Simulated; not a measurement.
# AsH4+ (singlet): one geometry, many settings at scale of all distances = 1.105

Aim: run AsH4+ (singlet) at one geometry under a spread of methods and options, and see what each costs and gives.

Method: the settings change from run to run; program: unnamed code, Gaussian basis.

17 further runs of the same task are left out: 14 that didn't finish, 3 set aside as unsound or not needed.

### 1 What is computed

The geometry derives from a PBE0/def2-TZVP stationary point (not a proven minimum). All distances are scaled together. No spin-orbit coupling is included. The filled d shell of As may be among the frozen orbitals whatever the setting's name suggests; the logs give the count.

5 atoms, charge 1, spin multiplicity 1.

Atoms are counted from 1 here; the program's logs count them from 0.

Bond lengths: As1–H2 1.647 Å, As1–H3 1.647 Å, As1–H4 1.647 Å, As1–H5 1.647 Å. Angles: H2–As1–H3 109.5°, H2–As1–H4 109.5°, H2–As1–H5 109.5°, H3–As1–H4 109.5°, H3–As1–H5 109.5°, H4–As1–H5 109.5°.

### 2 CCSD(T)/6-31G

Contents of in.yaml:

```yaml
crystal:
  periodic: [false, false, false]
  atoms:
    - {symbol: As, position_ang: [0.000000, 0.000000, 0.000000]}
    - {symbol: H, position_ang: [0.949279, 0.952287, 0.950446]}
    - {symbol: H, position_ang: [-0.953158, -0.947962, 0.950888]}
    - {symbol: H, position_ang: [-0.948181, 0.949051, -0.954769]}
    - {symbol: H, position_ang: [0.952059, -0.953376, -0.946565]}
basis:
  gaussian: {orbitals: 6-31G}
total_charge: 1
magnetization: {spin_polarized: true, initial_magnetization: 0}
hamiltonian: {xc: {name: B3LYP}}
correlation: {method: ccsd_t, electrons: outside_noble_gas}
```

Launch:

```sh
$ dft run in.yaml --threads 1 --pin off --events-out ev --progress --plain --max-ram 2393MiB
```

The program printed, shortened:

```text
Functional definition: B3LYP
  name "B3LYP"
  cite "Stephens, Devlin, Chabalowski & Frisch, J. Phys. Chem. 98, 11623 (1994) doi:10.1021/j100096a001"
  cite "Becke, Phys. Rev. A 38, 3098 (1988) doi:10.1103/PhysRevA.38.3098"
  cite "Lee, Yang & Parr, Phys. Rev. B 37, 785 (1988) doi:10.1103/PhysRevB.37.785"
  cite "Vosko, Wilk & Nusair, Can. J. Phys. 58, 1200 (1980) doi:10.1139/p80-159"
[...]
378 factors; integrals over basis functions are off by at most 2.7e-4 eV
[...]
mean field -60888.24804582 eV, -2237.6018441470 hartree, gradient 1.9e-6 eV, S^2 0.000000; 0 other end points of the search recorded, 0 dependent functions left out
14 core orbitals not correlated: weight in the atoms' cores, before any rotation towards them, 0.999 or more for the frozen orbitals, at most 0.000 for the correlated occupied ones
reference -60839.35034214 eV, -2235.8048866807 hartree; 4, 4 occupied and 19, 19 virtual orbitals, 378 factors
second order -2.13083048 eV of doubles, -0.16568468 eV of singles
cycle   1  -2.76948396 eV  change   -4.8e-1 eV  update   6.2e-2
[...]
cycle   8  -3.03525516 eV  change    4.1e-6 eV  update   2.3e-6
perturbative correction -0.04106085 eV, -0.0015089584 hartree
Total energy: -60842.42665814 eV, -2235.9179392087 hartree
```

It took 1.1 s on 1 thread of Arm Neoverse V2, shared host.

From the report: ⟨S²⟩ of the determinant 0.000 (pure singlet: 0.00); correlation -3.0763 eV; T1 0.016; largest double amplitude 0.07. The orbitals are Kohn-Sham ones, so correlation energy and T1 don't compare with those on Hartree-Fock orbitals.

### 3 BCCD on UHF/6-31G

in.yaml: that of step 2 with these lines changed.

```diff
@@ -12,3 +12,4 @@
 magnetization: {spin_polarized: true, initial_magnetization: 0}
-hamiltonian: {xc: {name: B3LYP}}
-correlation: {method: ccsd_t, electrons: outside_noble_gas}
+correlation: {method: bccd, electrons: outside_noble_gas}
+scf: {lower_state_search: full}
+output: {forces: true}
```

The command is unchanged.

The program printed, shortened:

```text
Functional definition: HF
  name "HF"
  cite "Fock, Z. Phys. 61, 126 (1930) doi:10.1007/BF01340294"
  parent pbe
[...]
378 factors; integrals over basis functions are off by at most 2.7e-4 eV
[...]
mean field -60839.63210175 eV, -2235.8152411557 hartree, gradient 4.8e-6 eV, S^2 0.000000; 0 other end points of the search recorded, 0 dependent functions left out
14 core orbitals not correlated: weight in the atoms' cores, before any rotation towards them, 0.999 or more for the frozen orbitals, at most 0.000 for the correlated occupied ones
reference -60839.63210175 eV, -2235.8152411557 hartree; 4, 4 occupied and 19, 19 virtual orbitals, 378 factors
second order -2.04512752 eV of doubles, -0.00000000 eV of singles
cycle   1  -2.55765679 eV  change   -5.1e-1 eV  update   6.5e-2
[...]
cycle   9  -2.84600364 eV  change    1.4e-7 eV  update   5.8e-7
[...]
Total energy: -60842.47810539 eV, -2235.9198298603 hartree
Atom 0 at     0.000000     0.000000     0.000000 Å, force    -0.000000    -0.000000     0.000003 eV/Å
Atom 1 at     0.949279     0.952287     0.950446 Å, force    -1.135087    -1.138683    -1.136481 eV/Å
Atom 2 at    -0.953158    -0.947962     0.950888 Å, force     1.139725     1.133511    -1.137010 eV/Å
Atom 3 at    -0.948181     0.949051    -0.954769 Å, force     1.133771    -1.134812     1.141649 eV/Å
Atom 4 at     0.952059    -0.953376    -0.946565 Å, force    -1.138409     1.139983     1.131840 eV/Å
Dipole moment:    -0.000000     0.000000     0.000000 e Å
```

It took 0.84 s on 1 thread of Arm Neoverse V2, shared host.

From the report: ⟨S²⟩ of the determinant 0.000 (pure singlet: 0.00); correlation -2.8460 eV; largest double amplitude 0.07.

### 4 NEVPT2(8,6)/6-31G

in.yaml: that of step 3 with these lines changed.

```diff
@@ -11,5 +11,2 @@
 total_charge: 1
-magnetization: {spin_polarized: true, initial_magnetization: 0}
-correlation: {method: bccd, electrons: outside_noble_gas}
-scf: {lower_state_search: full}
-output: {forces: true}
+correlation: {method: sc_nevpt2, electrons: all, active_space: {window: {electrons: 8, orbitals: 6}}}
```

Launched as before.

The program printed:

```text
Functional definition: HF
  name "HF"
  cite "Fock, Z. Phys. 61, 126 (1930) doi:10.1007/BF01340294"
  parent pbe
  exchange = exact_x
  correlation = 0
378 factors; integrals over basis functions are off by at most 2.7e-4 eV
mean field evaluation 1: about -60839.3173 eV, gradient 8.7e0 eV
mean field evaluation 2: about -60839.3190 eV, gradient 8.7e0 eV
mean field evaluation 4: about -60839.6298 eV, gradient 1.2e0 eV
mean field evaluation 8: about -60839.6321 eV, gradient 1.1e-6 eV
mean field -60839.63210175 eV, -2235.8152411557 hartree, gradient 6.8e-6 eV, S^2 0.000000; 0 other end points of the search recorded, 0 dependent functions left out
reference -60839.63210175 eV, -2235.8152411557 hartree; 18, 18 occupied and 19, 19 virtual orbitals, 378 factors
state -60840.74614915 eV, -2235.8561816423 hartree
state -60840.74614915 eV, -2235.8561816423 hartree; corrected -60847.29767417 eV, -2236.0969457462 hartree
Total energy: -60847.29767417 eV, -2236.0969457462 hartree
```

It took 0.72 s on 1 thread of Arm Neoverse V2, shared host.

From the report: 65 determinants; active occupations 2.00, 2.00, 1.97, 1.95, 0.04, 0.03.

### 5 CCSDT(Q)/B on UHF/6-31G

in.yaml: that of step 4 with these lines changed.

```diff
@@ -11,2 +11,4 @@
 total_charge: 1
-correlation: {method: sc_nevpt2, electrons: all, active_space: {window: {electrons: 8, orbitals: 6}}}
+magnetization: {spin_polarized: true, initial_magnetization: 0}
+correlation: {method: ccsdt_q_b, electrons: outside_noble_gas}
+output: {forces: true}
```

Same command.

The program printed, shortened:

```text
Functional definition: HF
  name "HF"
  cite "Fock, Z. Phys. 61, 126 (1930) doi:10.1007/BF01340294"
  parent pbe
[...]
661 factors; integrals over basis functions are off by at most 3.4e-8 eV
[...]
mean field -60839.63235448 eV, -2235.8152504433 hartree, gradient 6.0e-6 eV, S^2 0.000000; 0 other end points of the search recorded, 0 dependent functions left out
14 core orbitals not correlated: weight in the atoms' cores, before any rotation towards them, 0.999 or more for the frozen orbitals, at most 0.000 for the correlated occupied ones
reference -60839.63235448 eV, -2235.8152504433 hartree; 4, 4 occupied and 19, 19 virtual orbitals, 661 factors
second order -2.04523359 eV of doubles, -0.00000000 eV of singles
cycle   1  -2.55355236 eV  change   -5.1e-1 eV  update   6.6e-2
[...]
cycle  10  -2.89738358 eV  change   -7.8e-7 eV  update   7.6e-7
perturbative correction -0.00162763 eV, -0.0000598142 hartree
[...]
Total energy: -60842.53136569 eV, -2235.9217871403 hartree
Atom 0 at     0.000000     0.000000     0.000000 Å, force    -0.000000     0.000000     0.000003 eV/Å
Atom 1 at     0.949279     0.952287     0.950446 Å, force    -1.113485    -1.117013    -1.114853 eV/Å
Atom 2 at    -0.953158    -0.947962     0.950888 Å, force     1.118035     1.111940    -1.115371 eV/Å
Atom 3 at    -0.948181     0.949051    -0.954769 Å, force     1.112195    -1.113215     1.119922 eV/Å
Atom 4 at     0.952059    -0.953376    -0.946565 Å, force    -1.116744     1.118288     1.110300 eV/Å
Dipole moment:    -0.000000     0.000000     0.000000 e Å
```

Wall time 13 s (1 thread of Arm Neoverse V2, shared host); peak memory 0.26 GiB.

From the report: ⟨S²⟩ of the determinant 0.000 (pure singlet: 0.00); correlation -2.8990 eV; T1 0.007; largest double amplitude 0.07.

### 6 CASSCF(8,4)/cc-pVDZ

in.yaml: that of step 5 with these lines changed.

```diff
@@ -9,6 +9,6 @@
 basis:
-  gaussian: {orbitals: 6-31G}
+  gaussian: {orbitals: cc-pVDZ, point_charges: [{charge: 0.50, position_ang: [4.811, 0.251, 0.918]}]}
 total_charge: 1
-magnetization: {spin_polarized: true, initial_magnetization: 0}
-correlation: {method: ccsdt_q_b, electrons: outside_noble_gas}
+correlation: {active_space: {window: {electrons: 8, orbitals: 4}}}
+scf: {lower_state_search: off}
 output: {forces: true}
```

Same command.

The program printed, shortened:

```text
Functional definition: HF
  name "HF"
  cite "Fock, Z. Phys. 61, 126 (1930) doi:10.1007/BF01340294"
  parent pbe
[...]
505 factors; integrals over basis functions are off by at most 5.6e-4 eV
[...]
mean field -60847.75247977 eV, -2236.1136595435 hartree, gradient 2.5e-6 eV, S^2 0.000000; 0 other end points of the search recorded, 0 dependent functions left out
reference -60847.75247977 eV, -2236.1136595435 hartree; 18, 18 occupied and 29, 29 virtual orbitals, 505 factors
state -60847.75247977 eV, -2236.1136595435 hartree
[...]
Total energy: -60847.75247977 eV, -2236.1136595435 hartree
Atom 0 at     0.000000     0.000000     0.000000 Å, force    -0.263264    -0.026373    -0.055469 eV/Å
Atom 1 at     0.949279     0.952287     0.950446 Å, force    -1.570216    -1.535634    -1.539253 eV/Å
Atom 2 at    -0.953158    -0.947962     0.950888 Å, force     1.548659     1.511702    -1.500199 eV/Å
Atom 3 at    -0.948181     0.949051    -0.954769 Å, force     1.541209    -1.495688     1.522271 eV/Å
Atom 4 at     0.952059    -0.953376    -0.946565 Å, force    -1.534935     1.535321     1.522194 eV/Å
Dipole moment:    -0.081417    -0.009672    -0.018908 e Å
Checks for a lower state left out: stability, starts, cluster_reference, orbital_swaps, neighbouring_geometries, increment
```

Run time: 0.48 s. Hardware: 1 thread of Arm Neoverse V2, shared host.

From the report: 1 determinant; active occupations 2.00, 2.00, 2.00, 2.00. With so small a space the active step adds no correlation: the energy is the mean field's.

### 7 CISD/def2-TZVP

in.yaml: that of step 6 with these lines changed.

```diff
@@ -9,6 +9,5 @@
 basis:
-  gaussian: {orbitals: cc-pVDZ, point_charges: [{charge: 0.50, position_ang: [4.811, 0.251, 0.918]}]}
+  gaussian: {orbitals: def2-TZVP}
 total_charge: 1
-correlation: {active_space: {window: {electrons: 8, orbitals: 4}}}
-scf: {lower_state_search: off}
+correlation: {active_space: {ras: {orbitals: [4, 0, 54], electrons: 8, max_holes: 2, max_particles: 2}, fixed_orbitals: true}}
 output: {forces: true}
```

The command is unchanged.

The program printed, shortened:

```text
Functional definition: HF
  name "HF"
  cite "Fock, Z. Phys. 61, 126 (1930) doi:10.1007/BF01340294"
  parent pbe
[...]
526 factors; integrals over basis functions are off by at most 1.1e-3 eV
[...]
mean field -60850.11265185 eV, -2236.2003942677 hartree, gradient 1.3e-6 eV, S^2 0.000000; 0 other end points of the search recorded, 0 dependent functions left out
reference -60850.11265185 eV, -2236.2003942677 hartree; 18, 18 occupied and 54, 54 virtual orbitals, 526 factors
state -60854.64524498 eV, -2236.3669639928 hartree
[...]
Total energy: -60854.64524498 eV, -2236.3669639928 hartree
Atom 0 at     0.000000     0.000000     0.000000 Å, force    -0.000000     0.000000     0.000003 eV/Å
Atom 1 at     0.949279     0.952287     0.950446 Å, force    -1.375265    -1.379622    -1.376955 eV/Å
Atom 2 at    -0.953158    -0.947962     0.950888 Å, force     1.380884     1.373356    -1.377595 eV/Å
Atom 3 at    -0.948181     0.949051    -0.954769 Å, force     1.373671    -1.374932     1.383216 eV/Å
Atom 4 at     0.952059    -0.953376    -0.946565 Å, force    -1.379290     1.381198     1.371331 eV/Å
Dipole moment:    -0.000000     0.000000     0.000000 e Å
```

Wall time 2.7 s (1 thread of Arm Neoverse V2, shared host); peak memory 0.37 GiB.

From the report: 16,635 determinants.

### 8 CCSD on RHF/6-31G

in.yaml: that of step 7 with these lines changed.

```diff
@@ -9,5 +9,7 @@
 basis:
-  gaussian: {orbitals: def2-TZVP}
+  gaussian: {orbitals: 6-31G}
 total_charge: 1
-correlation: {active_space: {ras: {orbitals: [4, 0, 54], electrons: 8, max_holes: 2, max_particles: 2}, fixed_orbitals: true}}
-output: {forces: true}
+magnetization: {spin_polarized: false}
+correlation: {method: ccsd, electrons: outside_noble_gas}
+accuracy: high
+scf: {lower_state_search: full}
```

Same command.

The program printed, shortened:

```text
Functional definition: HF
  name "HF"
  cite "Fock, Z. Phys. 61, 126 (1930) doi:10.1007/BF01340294"
  parent pbe
[...]
670 factors; integrals over basis functions are off by at most 3.9e-9 eV
[...]
mean field -60839.63235450 eV, -2235.8152504441 hartree, gradient 3.2e-8 eV, S^2 0.000000; 0 other end points of the search recorded, 0 dependent functions left out
14 core orbitals not correlated: weight in the atoms' cores, before any rotation towards them, 0.999 or more for the frozen orbitals, at most 0.000 for the correlated occupied ones
reference -60839.63235450 eV, -2235.8152504441 hartree; 4, 4 occupied and 19, 19 virtual orbitals, 670 factors
second order -2.04523361 eV of doubles, -0.00000000 eV of singles
cycle   1  -2.55355261 eV  change   -5.1e-1 eV  update   6.5e-2
[...]
cycle  17  -2.84600937 eV  change  -6.0e-10 eV  update  4.8e-10
Total energy: -60842.47836387 eV, -2235.9198393592 hartree
```

It took 0.48 s on 1 thread of Arm Neoverse V2, shared host.

From the report: correlation -2.8460 eV; T1 0.006; largest double amplitude 0.07.

### 9 CCSDT on RHF/6-31G*

in.yaml: that of step 8 with these lines changed.

```diff
@@ -9,7 +9,7 @@
 basis:
-  gaussian: {orbitals: 6-31G}
+  gaussian: {orbitals: "6-31G*"}
 total_charge: 1
 magnetization: {spin_polarized: false}
-correlation: {method: ccsd, electrons: outside_noble_gas}
-accuracy: high
-scf: {lower_state_search: full}
+correlation: {method: ccsdt, electrons: outside_noble_gas}
+scf: {lower_state_search: off}
+output: {forces: true}
```

Same command.

The program printed, shortened:

```text
Functional definition: HF
  name "HF"
  cite "Fock, Z. Phys. 61, 126 (1930) doi:10.1007/BF01340294"
  parent pbe
[...]
764 factors; integrals over basis functions are off by at most 5.2e-8 eV
[...]
mean field -60841.79679051 eV, -2235.8947920001 hartree, gradient 1.9e-6 eV, S^2 0.000000; 0 other end points of the search recorded, 0 dependent functions left out
14 core orbitals not correlated: weight in the atoms' cores, before any rotation towards them, 1.000 or more for the frozen orbitals, at most 0.000 for the correlated occupied ones
reference -60841.79679051 eV, -2235.8947920001 hartree; 4, 4 occupied and 25, 25 virtual orbitals, 764 factors
second order -2.78914928 eV of doubles, -0.00000000 eV of singles
cycle   1  -3.33631228 eV  change   -5.5e-1 eV  update   6.8e-2
[...]
cycle  10  -3.71282973 eV  change   -4.0e-7 eV  update   8.3e-7
[...]
Total energy: -60845.50962024 eV, -2236.0312359762 hartree
Atom 0 at     0.000000     0.000000     0.000000 Å, force    -0.000000     0.000000     0.000004 eV/Å
Atom 1 at     0.949279     0.952287     0.950446 Å, force    -1.190348    -1.194119    -1.191810 eV/Å
Atom 2 at    -0.953158    -0.947962     0.950888 Å, force     1.195211     1.188696    -1.192365 eV/Å
Atom 3 at    -0.948181     0.949051    -0.954769 Å, force     1.188968    -1.190059     1.197229 eV/Å
Atom 4 at     0.952059    -0.953376    -0.946565 Å, force    -1.193832     1.195482     1.186942 eV/Å
Dipole moment:     0.000000    -0.000000     0.000000 e Å
Checks for a lower state left out: starts, cluster_reference, orbital_swaps, neighbouring_geometries, increment
```

Run time: 2.7 s. Hardware: 1 thread of Arm Neoverse V2, shared host.

From the report: correlation -3.7128 eV; T1 0.011; largest double amplitude 0.06.

### 10 CISD/6-31G*

in.yaml: that of step 9 with these lines changed.

```diff
@@ -11,5 +11,3 @@
 total_charge: 1
-magnetization: {spin_polarized: false}
-correlation: {method: ccsdt, electrons: outside_noble_gas}
-scf: {lower_state_search: off}
-output: {forces: true}
+correlation: {active_space: {ras: {orbitals: [4, 0, 25], electrons: 8, max_holes: 2, max_particles: 2}, fixed_orbitals: true}}
+scf: {lower_state_search: full}
```

The command is unchanged.

The program printed:

```text
Functional definition: HF
  name "HF"
  cite "Fock, Z. Phys. 61, 126 (1930) doi:10.1007/BF01340294"
  parent pbe
  exchange = exact_x
  correlation = 0
459 factors; integrals over basis functions are off by at most 5.5e-4 eV
mean field evaluation 1: about -60841.2996 eV, gradient 1.0e1 eV
mean field evaluation 2: about -60841.2981 eV, gradient 1.0e1 eV
mean field evaluation 4: about -60841.7877 eV, gradient 1.7e0 eV
mean field evaluation 8: about -60841.7968 eV, gradient 2.4e-4 eV
mean field -60841.79675063 eV, -2235.8947905346 hartree, gradient 4.5e-7 eV, S^2 0.000000; 0 other end points of the search recorded, 0 dependent functions left out
reference -60841.79675063 eV, -2235.8947905346 hartree; 18, 18 occupied and 25, 25 virtual orbitals, 459 factors
state -60845.21737144 eV, -2236.0204960307 hartree
Total energy: -60845.21737144 eV, -2236.0204960307 hartree
```

It took 0.69 s on 1 thread of Arm Neoverse V2, shared host.

From the report: 3,715 determinants.

### 11 All runs side by side

Where basis and cores are those of an earlier FCI/6-31G run (-60842.5318 eV), and the state is the same kind, the miss against it is given.

```tsv
level	correlated	functions	energy (eV)	from FCI (meV)	time
CCSD(T)/6-31G (on B3LYP orbitals)	outside noble gas	37	-60842.4267	105.2	1.1 s
BCCD on UHF/6-31G	outside noble gas	37	-60842.4781	53.7	0.84 s
NEVPT2(8,6)/6-31G	all	37	-60847.2977		0.72 s
CCSDT(Q)/B on UHF/6-31G	outside noble gas	37	-60842.5314	0.4	13 s
CASSCF(8,4)/cc-pVDZ (beside a point charge)		47	-60847.7525		0.48 s
CISD/def2-TZVP	outside noble gas	72	-60854.6452		2.7 s
CCSD on RHF/6-31G	outside noble gas	37	-60842.4784	53.5	0.48 s
CCSDT on RHF/6-31G*	outside noble gas	43	-60845.5096		2.7 s
CISD/6-31G*	outside noble gas	43	-60845.2174		0.69 s
```

### 12 What came out

| quantity | value |
| --- | --- |
| runs | 9 |
| quickest | CASSCF(8,4)/cc-pVDZ (beside a point charge), 0.48 s |
| slowest | CCSDT(Q)/B on UHF/6-31G, 13 s |

Total energies in different bases, with other cores or another treatment of relativity can't be set against each other. CCSDT(Q)/B on UHF/6-31G took 27 times as long as CASSCF(8,4)/cc-pVDZ (beside a point charge); the jobs differ in more than the method. Among the correlated runs with a miss given, it spans +0 to +105 meV. Cores frozen from Kohn-Sham orbitals shift the total energy.
